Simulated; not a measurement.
**SiGeF (quartet): wB97M-V, HSE06, B2PLYP, RPA-PBE over vertical spin and charge gaps and displaced geometries, cc-pVDZ**

Aim: run SiGeF (quartet) with these functionals over vertical spin and charge gaps and displaced geometries, and hold them against the top wave-function level at the same points.

Program: an electronic-structure code, Gaussian basis. Level of theory: cc-pVDZ, all electrons in the functionals, frozen cores in the correlation of double hybrids and RPA. These are calculated values, not measurements.

To be run: wB97M-V, HSE06, B2PLYP, RPA-PBE, at charge 0, quartet; charge 0, doublet; charge 0, sextet; charge 1, triplet; charge 1, quintet; displaced geometry v1; displaced geometry v2 (not every functional at every point).

31 further runs of the same task are left out: 12 for a known fault of the program, 8 that didn't finish, 11 set aside as unsound or not needed.

## (1) The system

The geometry is a PBE0/def2-TZVP stationary point (not a proven minimum). No spin-orbit coupling is included. The filled d shell of Ge may be among the frozen orbitals whatever the setting's name suggests; the logs give the count.

3 atoms, charge 0, spin multiplicity 4.

Atoms are counted from 1 here; the program's logs count them from 0.

Bond lengths: F1–Si2 1.609 Å, Si2–Ge3 2.401 Å. Angles: F1–Si2–Ge3 112.0°.

No dispersion term is added; wB97M-V holds VV10 nonlocal correlation. HSE06 is the plane-wave form.

The geometry shown and the zero of energy belong to the point charge 0, quartet. The yardstick, UCCSDT(Q), and other wave-function levels (R restricted, U unrestricted, valence and pair active spaces) come from earlier runs.

## (2) wB97M-V, charge 0, quartet

Input file in.yaml:

```yaml
crystal:
  periodic: [false, false, false]
  atoms:
    - {symbol: F, position_ang: [0.000000, -0.643638, 2.239660]}
    - {symbol: Si, position_ang: [0.000000, 0.614886, 1.236912]}
    - {symbol: Ge, position_ang: [0.000000, -0.069401, -1.064004]}
basis:
  gaussian: {orbitals: cc-pVDZ}
magnetization: {spin_polarized: true, initial_magnetization: 3}
hamiltonian: {xc: {name: wB97M-V}}
output: {orbitals: {seedname: orbitals}}
```

The run is started by

```console
dft run in.yaml --threads 1 --pin off --events-out ev --progress --plain --max-ram 2393MiB
```

Standard output (excerpt; [...] marks lines left out):

```text
Functional definition: wB97M-V
  name "wB97M-V"
  cite "Mardirossian & Head-Gordon, J. Chem. Phys. 144, 214110 (2016) doi:10.1063/1.4952647"
  cite "Becke, J. Chem. Phys. 107, 8554 (1997) doi:10.1063/1.475007"
  cite "Vydrov & Van Voorhis, J. Chem. Phys. 133, 244103 (2010) doi:10.1063/1.3521275"
  # Of w^i u^j: cxij and so on, Table III.
[...]
  gx(w, u) = 1 - cx + cx01*u + cx10*w
  gss(w, u) = css00 + css04*u^4 + css10*w + css20*w^2 + css43*w^4*u^3
  gos(w, u) = cos00 + cos10*w + (cos20 + cos21*u)*w^2 + (cos60 + cos61*u)*w^6
[...]
      + integral(e_c_pw_mod_opposite_spin*gos(b97_w_opposite, b97_u_opposite)) + vv10(b, c)
643 factors; integrals over basis functions are off by at most 7.1e-4 eV
166 factors; integrals over basis functions are off by at most 3.3e-6 eV
[...]
mean field -67106.35683385 eV, -2466.1131273217 hartree, gradient 3.8e-5 eV, S^2 3.754548; 0 other end points of the search recorded, 0 dependent functions left out
reference -67106.35686368 eV, -2466.1131284178 hartree; 29, 26 occupied and 30, 33 virtual orbitals, 643 factors
Total energy: -67106.35686368 eV, -2466.1131284178 hartree
```

It took 12 s on 1 thread of Arm Neoverse V2, shared host; peak memory 0.26 GiB.

From the report: ⟨S²⟩ of the determinant 3.755 (pure quartet: 3.75).

## (3) wB97M-V, charge 0, doublet

in.yaml, as its differences from that of step 2:

```diff
@@ -8,3 +8,3 @@
   gaussian: {orbitals: cc-pVDZ}
-magnetization: {spin_polarized: true, initial_magnetization: 3}
+magnetization: {spin_polarized: true, initial_magnetization: 1}
 hamiltonian: {xc: {name: wB97M-V}}
```

Same command.

Standard output (excerpt; [...] marks lines left out):

```text
Functional definition: wB97M-V
  name "wB97M-V"
  cite "Mardirossian & Head-Gordon, J. Chem. Phys. 144, 214110 (2016) doi:10.1063/1.4952647"
  cite "Becke, J. Chem. Phys. 107, 8554 (1997) doi:10.1063/1.475007"
  cite "Vydrov & Van Voorhis, J. Chem. Phys. 133, 244103 (2010) doi:10.1063/1.3521275"
  # Of w^i u^j: cxij and so on, Table III.
[...]
  gx(w, u) = 1 - cx + cx01*u + cx10*w
[...]
643 factors; integrals over basis functions are off by at most 7.1e-4 eV
166 factors; integrals over basis functions are off by at most 3.3e-6 eV
[...]
mean field -67106.35703502 eV, -2466.1131347144 hartree, gradient 2.6e-6 eV, S^2 1.245137; 12 other end points of the search recorded, 0 dependent functions left out
reference -67106.35706545 eV, -2466.1131358329 hartree; 28, 27 occupied and 31, 32 virtual orbitals, 643 factors
Total energy: -67106.35706545 eV, -2466.1131358329 hartree
```

Run time: 77 s. Hardware: 1 thread of Arm Neoverse V2, shared host; peak memory 0.28 GiB.

From the report: ⟨S²⟩ of the determinant 1.245 (pure doublet: 0.75).

From charge 0, quartet: 0.0 kcal/mol.

## (4) wB97M-V, charge 0, sextet

in.yaml, as its differences from that of step 3:

```diff
@@ -8,4 +8,4 @@
   gaussian: {orbitals: cc-pVDZ}
-magnetization: {spin_polarized: true, initial_magnetization: 1}
+magnetization: {spin_polarized: true, initial_magnetization: 5}
 hamiltonian: {xc: {name: wB97M-V}}
-output: {orbitals: {seedname: orbitals}}
+output: {forces: true, orbitals: {seedname: orbitals}}
```

The command is unchanged.

Standard output:

```text
Functional definition: wB97M-V
  name "wB97M-V"
  cite "Mardirossian & Head-Gordon, J. Chem. Phys. 144, 214110 (2016) doi:10.1063/1.4952647"
  cite "Becke, J. Chem. Phys. 107, 8554 (1997) doi:10.1063/1.475007"
  cite "Vydrov & Van Voorhis, J. Chem. Phys. 133, 244103 (2010) doi:10.1063/1.3521275"
  # Of w^i u^j: cxij and so on, Table III.
  parameter omega = 0.3/bohr
  parameter cx = 0.15
  parameter cx01 = 1.007
  parameter cx10 = 0.259
  parameter css00 = 0.443
  parameter css04 = -1.437
  parameter css10 = -4.535
  parameter css20 = -3.390
  parameter css43 = 4.278
  parameter cos00 = 1.000
  parameter cos10 = 1.358
  parameter cos20 = 2.924
  parameter cos21 = -8.812
  parameter cos60 = -1.390
  parameter cos61 = 9.142
  parameter b = 6.0
  parameter c = 0.01
  gx(w, u) = 1 - cx + cx01*u + cx10*w
  gss(w, u) = css00 + css04*u^4 + css10*w + css20*w^2 + css43*w^4*u^3
  gos(w, u) = cos00 + cos10*w + (cos20 + cos21*u)*w^2 + (cos60 + cos61*u)*w^6
  exchange = spin_sum(e_x_unif_sr(omega)*gx(b97_w, b97_u_x)) + cx*exact_x_sr(omega) + exact_x_lr(omega)
  correlation = spin_sum(e_c_pw_mod_same_spin*gss(b97_w, b97_u_same))
      + integral(e_c_pw_mod_opposite_spin*gos(b97_w_opposite, b97_u_opposite)) + vv10(b, c)
643 factors; integrals over basis functions are off by at most 7.1e-4 eV
166 factors; integrals over basis functions are off by at most 3.3e-6 eV
mean field evaluation 1: about -67100.7555 eV, gradient 1.4e1 eV
mean field evaluation 2: about -67101.1017 eV, gradient 1.5e1 eV
mean field evaluation 4: about -67101.9115 eV, gradient 8.6e-1 eV
mean field evaluation 8: about -67101.9692 eV, gradient 5.1e-2 eV
mean field evaluation 16: about -67101.9694 eV, gradient 1.0e-4 eV
mean field -67101.96937511 eV, -2465.9518911869 hartree, gradient 3.5e-5 eV, S^2 8.751792; 0 other end points of the search recorded, 0 dependent functions left out
the calculation of the forces begins
reference -67101.96940442 eV, -2465.9518922640 hartree; 30, 25 occupied and 29, 34 virtual orbitals, 643 factors
Total energy: -67101.96940442 eV, -2465.9518922640 hartree
Atom 0 at     0.000000    -0.643638     2.239660 Å, force    -0.000000    -1.444037     1.210869 eV/Å
Atom 1 at     0.000000     0.614886     1.236912 Å, force     0.000000     1.411869    -1.208119 eV/Å
Atom 2 at     0.000000    -0.069401    -1.064004 Å, force    -0.000000     0.032168    -0.002750 eV/Å
Dipole moment:     0.000000     0.254325    -0.059069 e Å
```

It took 12 s on 1 thread of Arm Neoverse V2, shared host; peak memory 0.26 GiB.

From the report: ⟨S²⟩ of the determinant 8.752 (pure sextet: 8.75).

From charge 0, quartet: +101.2 kcal/mol.

## (5) wB97M-V, charge 1, triplet

in.yaml, as its differences from that of step 4:

```diff
@@ -8,4 +8,5 @@
   gaussian: {orbitals: cc-pVDZ}
-magnetization: {spin_polarized: true, initial_magnetization: 5}
+total_charge: 1
+magnetization: {spin_polarized: true, initial_magnetization: 2}
 hamiltonian: {xc: {name: wB97M-V}}
-output: {forces: true, orbitals: {seedname: orbitals}}
+output: {orbitals: {seedname: orbitals}}
```

Launched as before.

Standard output (excerpt; [...] marks lines left out):

```text
Functional definition: wB97M-V
  name "wB97M-V"
  cite "Mardirossian & Head-Gordon, J. Chem. Phys. 144, 214110 (2016) doi:10.1063/1.4952647"
  cite "Becke, J. Chem. Phys. 107, 8554 (1997) doi:10.1063/1.475007"
  cite "Vydrov & Van Voorhis, J. Chem. Phys. 133, 244103 (2010) doi:10.1063/1.3521275"
  # Of w^i u^j: cxij and so on, Table III.
[...]
  gx(w, u) = 1 - cx + cx01*u + cx10*w
[...]
643 factors; integrals over basis functions are off by at most 7.1e-4 eV
166 factors; integrals over basis functions are off by at most 3.3e-6 eV
[...]
mean field -67098.86591126 eV, -2465.8378409938 hartree, gradient 3.1e-5 eV, S^2 2.010595; 3 other end points of the search recorded, 0 dependent functions left out
reference -67098.86594306 eV, -2465.8378421627 hartree; 28, 26 occupied and 31, 33 virtual orbitals, 643 factors
Total energy: -67098.86594306 eV, -2465.8378421627 hartree
```

Wall time 16 s (1 thread of Arm Neoverse V2, shared host); peak memory 0.26 GiB.

From the report: ⟨S²⟩ of the determinant 2.011 (pure triplet: 2.00).

From charge 0, quartet: +172.7 kcal/mol.

## (6) wB97M-V, charge 1, quintet

in.yaml, as its differences from that of step 5:

```diff
@@ -9,3 +9,3 @@
 total_charge: 1
-magnetization: {spin_polarized: true, initial_magnetization: 2}
+magnetization: {spin_polarized: true, initial_magnetization: 4}
 hamiltonian: {xc: {name: wB97M-V}}
```

Launched as before.

Standard output (excerpt; [...] marks lines left out):

```text
Functional definition: wB97M-V
  name "wB97M-V"
  cite "Mardirossian & Head-Gordon, J. Chem. Phys. 144, 214110 (2016) doi:10.1063/1.4952647"
  cite "Becke, J. Chem. Phys. 107, 8554 (1997) doi:10.1063/1.475007"
  cite "Vydrov & Van Voorhis, J. Chem. Phys. 133, 244103 (2010) doi:10.1063/1.3521275"
  # Of w^i u^j: cxij and so on, Table III.
[...]
  gx(w, u) = 1 - cx + cx01*u + cx10*w
[...]
643 factors; integrals over basis functions are off by at most 7.1e-4 eV
166 factors; integrals over basis functions are off by at most 3.3e-6 eV
[...]
mean field -67095.46165307 eV, -2465.7127368129 hartree, gradient 1.3e-5 eV, S^2 6.001916; 1 other end points of the search recorded, 0 dependent functions left out
reference -67095.46168397 eV, -2465.7127379485 hartree; 29, 25 occupied and 30, 34 virtual orbitals, 643 factors
Total energy: -67095.46168397 eV, -2465.7127379485 hartree
```

It took 14 s on 1 thread of Arm Neoverse V2, shared host; peak memory 0.25 GiB.

From the report: ⟨S²⟩ of the determinant 6.002 (pure quintet: 6.00).

From charge 0, quartet: +251.2 kcal/mol.

## (7) wB97M-V, displaced geometry v1

Input file in.yaml:

```yaml
crystal:
  periodic: [false, false, false]
  atoms:
    - {symbol: F, position_ang: [-0.028400, -0.666042, 2.274898]}
    - {symbol: Si, position_ang: [-0.029233, 0.576339, 1.260997]}
    - {symbol: Ge, position_ang: [0.018731, -0.048638, -1.082532]}
basis:
  gaussian: {orbitals: cc-pVDZ}
magnetization: {spin_polarized: true, initial_magnetization: 3}
hamiltonian: {xc: {name: wB97M-V}}
output: {forces: true, orbitals: {seedname: orbitals}}
```

Launched as before.

Standard output:

```text
Functional definition: wB97M-V
  name "wB97M-V"
  cite "Mardirossian & Head-Gordon, J. Chem. Phys. 144, 214110 (2016) doi:10.1063/1.4952647"
  cite "Becke, J. Chem. Phys. 107, 8554 (1997) doi:10.1063/1.475007"
  cite "Vydrov & Van Voorhis, J. Chem. Phys. 133, 244103 (2010) doi:10.1063/1.3521275"
  # Of w^i u^j: cxij and so on, Table III.
  parameter omega = 0.3/bohr
  parameter cx = 0.15
  parameter cx01 = 1.007
  parameter cx10 = 0.259
  parameter css00 = 0.443
  parameter css04 = -1.437
  parameter css10 = -4.535
  parameter css20 = -3.390
  parameter css43 = 4.278
  parameter cos00 = 1.000
  parameter cos10 = 1.358
  parameter cos20 = 2.924
  parameter cos21 = -8.812
  parameter cos60 = -1.390
  parameter cos61 = 9.142
  parameter b = 6.0
  parameter c = 0.01
  gx(w, u) = 1 - cx + cx01*u + cx10*w
  gss(w, u) = css00 + css04*u^4 + css10*w + css20*w^2 + css43*w^4*u^3
  gos(w, u) = cos00 + cos10*w + (cos20 + cos21*u)*w^2 + (cos60 + cos61*u)*w^6
  exchange = spin_sum(e_x_unif_sr(omega)*gx(b97_w, b97_u_x)) + cx*exact_x_sr(omega) + exact_x_lr(omega)
  correlation = spin_sum(e_c_pw_mod_same_spin*gss(b97_w, b97_u_same))
      + integral(e_c_pw_mod_opposite_spin*gos(b97_w_opposite, b97_u_opposite)) + vv10(b, c)
643 factors; integrals over basis functions are off by at most 7.5e-4 eV
166 factors; integrals over basis functions are off by at most 3.4e-6 eV
mean field evaluation 1: about -67104.8725 eV, gradient 1.9e1 eV
mean field evaluation 2: about -67104.4219 eV, gradient 2.5e1 eV
mean field evaluation 4: about -67106.3063 eV, gradient 4.1e-1 eV
mean field evaluation 8: about -67106.3416 eV, gradient 6.0e-2 eV
mean field evaluation 16: about -67106.3418 eV, gradient 8.7e-4 eV
mean field -67106.34183885 eV, -2466.1125762656 hartree, gradient 1.2e-5 eV, S^2 3.754625; 0 other end points of the search recorded, 0 dependent functions left out
the calculation of the forces begins
reference -67106.34186873 eV, -2466.1125773636 hartree; 29, 26 occupied and 30, 33 virtual orbitals, 643 factors
Total energy: -67106.34186873 eV, -2466.1125773636 hartree
Atom 0 at    -0.028400    -0.666042     2.274898 Å, force     0.003926    -1.523603     1.069111 eV/Å
Atom 1 at    -0.029233     0.576339     1.260997 Å, force    -0.004043     1.600352    -1.127795 eV/Å
Atom 2 at     0.018731    -0.048638    -1.082532 Å, force     0.000117    -0.076748     0.058684 eV/Å
Dipole moment:    -0.003374     0.202624     0.029010 e Å
```

Run time: 14 s. Hardware: 1 thread of Arm Neoverse V2, shared host; peak memory 0.26 GiB.

From the report: ⟨S²⟩ of the determinant 3.755 (pure quartet: 3.75).

From charge 0, quartet: +0.3 kcal/mol.

(Part 1 of 3 ends here.)
